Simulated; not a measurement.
# C₂H₇NO₂W: a spread of methods and bases, part 2 of 2

Gaussian basis; the settings change from run to run.

## Step 9: PBE0-DH/def2-mTZVPP

Set apart from the defaults: unrestricted orbitals.

The input, in.yaml:

```yaml
crystal:
  periodic: [false, false, false]
  atoms:
    - {symbol: C, position_ang: [-1.397695, -1.102081, 1.508212]}
    - {symbol: N, position_ang: [-0.436316, -0.308420, 0.829601]}
    - {symbol: W, position_ang: [0.079503, 0.897314, -0.325480]}
    - {symbol: C, position_ang: [1.178504, -0.225976, -1.749950]}
    - {symbol: O, position_ang: [-1.268340, 1.528634, -1.166665]}
    - {symbol: O, position_ang: [1.181956, 2.223556, 0.460487]}
    - {symbol: H, position_ang: [-2.415965, -0.896139, 1.160077]}
    - {symbol: H, position_ang: [-1.186734, -2.164156, 1.345016]}
    - {symbol: H, position_ang: [-1.354653, -0.920442, 2.587144]}
    - {symbol: H, position_ang: [1.539177, 0.439908, -2.540378]}
    - {symbol: H, position_ang: [0.557887, -0.999510, -2.206961]}
    - {symbol: H, position_ang: [2.032416, -0.710914, -1.268965]}
    - {symbol: H, position_ang: [1.490239, 2.238206, 1.367872]}
basis:
  gaussian: {orbitals: def2-mTZVPP}
magnetization: {spin_polarized: true, initial_magnetization: 0}
hamiltonian: {xc: {name: PBE0-DH}}
```

On the command line:

```console
$ dft run in.yaml --threads 4 --pin off --events-out ev --progress --plain --max-ram 11315MiB
```

The program printed:

```text
Functional definition: PBE0-DH
  name "PBE0-DH"
  cite "Brémond & Adamo, J. Chem. Phys. 135, 024106 (2011) doi:10.1063/1.3604569"
  cite "Perdew, Burke & Ernzerhof, Phys. Rev. Lett. 77, 3865 (1996) doi:10.1103/PhysRevLett.77.3865"
  parameter a = 1/2
  parameter c = 1/8
  exchange = (1 - a)*pbe_x + a*exact_x
  correlation = (1 - c)*pbe_c + c*(mp2_os + mp2_ss)
1749 factors; integrals over basis functions are off by at most 1.2e-3 eV
mean field evaluation 1: about -9570.5464 eV, gradient 6.6e1 eV
mean field evaluation 2: about -9570.5858 eV, gradient 6.6e1 eV
mean field evaluation 4: about -9584.3200 eV, gradient 2.3e1 eV
mean field evaluation 8: about -9586.4555 eV, gradient 3.2e-1 eV
mean field evaluation 16: about -9586.4603 eV, gradient 1.8e-3 eV
mean field -9586.46034926 eV, -352.2959198991 hartree, gradient 4.4e-6 eV, S^2 0.000000; 0 other end points of the search recorded, 0 dependent functions left out
5 core orbitals not correlated: weight in the atoms' cores, before any rotation towards them, 1.000 or more for the frozen orbitals, at most 0.000 for the correlated occupied ones
reference -9586.46037096 eV, -352.2959206964 hartree; 23, 23 occupied and 153, 153 virtual orbitals, 1749 factors
second order -44.97954387 eV of doubles, -0.00000000 eV of singles
Total energy: -9592.08281394 eV, -352.5025416650 hartree
```

Wall time 8.5 s (4 threads of Arm Neoverse V1, shared host); peak memory 0.7 GiB.

⟨S²⟩ 0.000.

## Step 10: B3LYP/x2c-TZVPPall

Options: high accuracy, the search for lower states set to off.

Changes to in.yaml since step 9:

```diff
@@ -17,4 +17,6 @@
 basis:
-  gaussian: {orbitals: def2-mTZVPP}
-magnetization: {spin_polarized: true, initial_magnetization: 0}
-hamiltonian: {xc: {name: PBE0-DH}}
+  gaussian: {orbitals: x2c-TZVPPall}
+hamiltonian: {xc: {name: B3LYP}}
+accuracy: high
+scf: {lower_state_search: off}
+output: {forces: true}
```

Launched as before.

The program printed:

```text
Functional definition: B3LYP
  name "B3LYP"
  cite "Stephens, Devlin, Chabalowski & Frisch, J. Phys. Chem. 98, 11623 (1994) doi:10.1021/j100096a001"
  cite "Becke, Phys. Rev. A 38, 3098 (1988) doi:10.1103/PhysRevA.38.3098"
  cite "Lee, Yang & Parr, Phys. Rev. B 37, 785 (1988) doi:10.1103/PhysRevB.37.785"
  cite "Vosko, Wilk & Nusair, Can. J. Phys. 58, 1200 (1980) doi:10.1139/p80-159"
  parameter a0 = 0.2
  parameter ax = 0.72
  parameter ac = 0.81
  exchange = (1 - a0 - ax)*slater_x + ax*b88_x + a0*exact_x
  correlation = (1 - ac)*vwn_rpa_c + ac*lyp_c
these checks for a lower state are left out or cut short: stability, starts, cluster_reference, orbital_swaps, neighbouring_geometries, increment
6159 factors; integrals over basis functions are off by at most 7.0e-8 eV
mean field evaluation 1: about -447106.6287 eV, gradient 1.3e2 eV
mean field evaluation 2: about -446894.5503 eV, gradient 3.7e2 eV
mean field evaluation 4: about -447134.1784 eV, gradient 4.2e1 eV
mean field evaluation 8: about -447137.0180 eV, gradient 6.7e-1 eV
mean field evaluation 16: about -447137.1427 eV, gradient 3.0e-3 eV
mean field -447137.14272901 eV, -16431.9869148501 hartree, gradient 4.3e-8 eV, S^2 0.000000; 0 other end points of the search recorded, 0 dependent functions left out
the calculation of the forces begins
reference -447137.14278359 eV, -16431.9869168559 hartree; 58, 58 occupied and 292, 292 virtual orbitals, 6159 factors
Total energy: -447137.14278359 eV, -16431.9869168559 hartree
Relativity: scalar
Atom 0 at    -1.397695    -1.102081     1.508212 Å, force    -0.193953    -0.177771     0.155586 eV/Å
Atom 1 at    -0.436316    -0.308420     0.829601 Å, force     0.123542     0.020426    -0.011469 eV/Å
Atom 2 at     0.079503     0.897314    -0.325480 Å, force     0.143240    -0.018784     0.094593 eV/Å
Atom 3 at     1.178504    -0.225976    -1.749950 Å, force     0.084942    -0.072350    -0.121850 eV/Å
Atom 4 at    -1.268340     1.528634    -1.166665 Å, force    -0.229477     0.129495    -0.173278 eV/Å
Atom 5 at     1.181956     2.223556     0.460487 Å, force     0.053253     0.084160    -0.010439 eV/Å
Atom 6 at    -2.415965    -0.896139     1.160077 Å, force     0.038348    -0.019419     0.025853 eV/Å
Atom 7 at    -1.186734    -2.164156     1.345016 Å, force    -0.024340     0.042324     0.018135 eV/Å
Atom 8 at    -1.354653    -0.920442     2.587144 Å, force    -0.015242    -0.019300    -0.046058 eV/Å
Atom 9 at     1.539177     0.439908    -2.540378 Å, force    -0.013246    -0.044846     0.037865 eV/Å
Atom 10 at     0.557887    -0.999510    -2.206961 Å, force     0.047692     0.040659     0.019023 eV/Å
Atom 11 at     2.032416    -0.710914    -1.268965 Å, force    -0.044912     0.025057    -0.033666 eV/Å
Atom 12 at     1.490239     2.238206     1.367872 Å, force     0.030152     0.010350     0.045705 eV/Å
Dipole moment:     0.350993    -0.338613     0.489062 e Å
Checks for a lower state left out: stability, starts, cluster_reference, orbital_swaps, neighbouring_geometries, increment
```

It took 77 s on 4 threads of Arm Neoverse V1, shared host; peak memory 4 GiB.

Largest force 0.315 eV/Å, dipole 3.32 D.

## Step 11: The runs in one table

```
               level  charge  multiplicity  geometry  functions  energy (eV)   time
    B2PLYP/def2-SVPD       0             1    shaken        197    -9570.317   21 s
CAM-B3LYP/def2-TZVPD       0             3   relaxed        297    -9596.236   67 s
    wB97/def2-mTZVPP       0             1   relaxed        181    -9601.878  6.5 s
      SVWN5/def2-SVP       0             1   relaxed        137    -9531.457  6.5 s
   PBE-QIDH/def2-SVP       0             1    shaken        137    -9573.713    4 s
 revPBE/ANO-RCC-VTZP       0             1    shaken        352  -447136.143   27 s
    B3LYP5/def2-TZVP       0             3    shaken        237    -9592.955   17 s
 PBE0-DH/def2-mTZVPP       0             1   relaxed        181    -9592.083  8.5 s
  B3LYP/x2c-TZVPPall       0             1   relaxed        350  -447137.143   77 s
```

## Step 12: Results

The summary covers parts 1 to 2.

| quantity | value |
| --- | --- |
| runs | 9 |
| quickest | PBE-QIDH/def2-SVP, 4 s |
| slowest | B3LYP/x2c-TZVPPall, 77 s |
| spread of total energies, same state and geometry | 437605.7 eV |
| dipole, same state and geometry | 3.32 to 3.38 D |

**Reading.** Run time spans a factor of 19, from PBE-QIDH/def2-SVP to B3LYP/x2c-TZVPPall. The jobs differ in tasks and options as well as level. The totals spread over 437606 eV; they can't be compared across methods or bases. Some of these runs are scalar-relativistic and others not, which shifts the totals of all-electron atoms past neon by eV; core potentials, where a basis has them, take the core out of the total altogether. At the PBE0-D4/def2-TZVP geometry and in the same state, runs without warnings or point charges leave forces up to 1.13 eV/Å (SVWN5/def2-SVP).
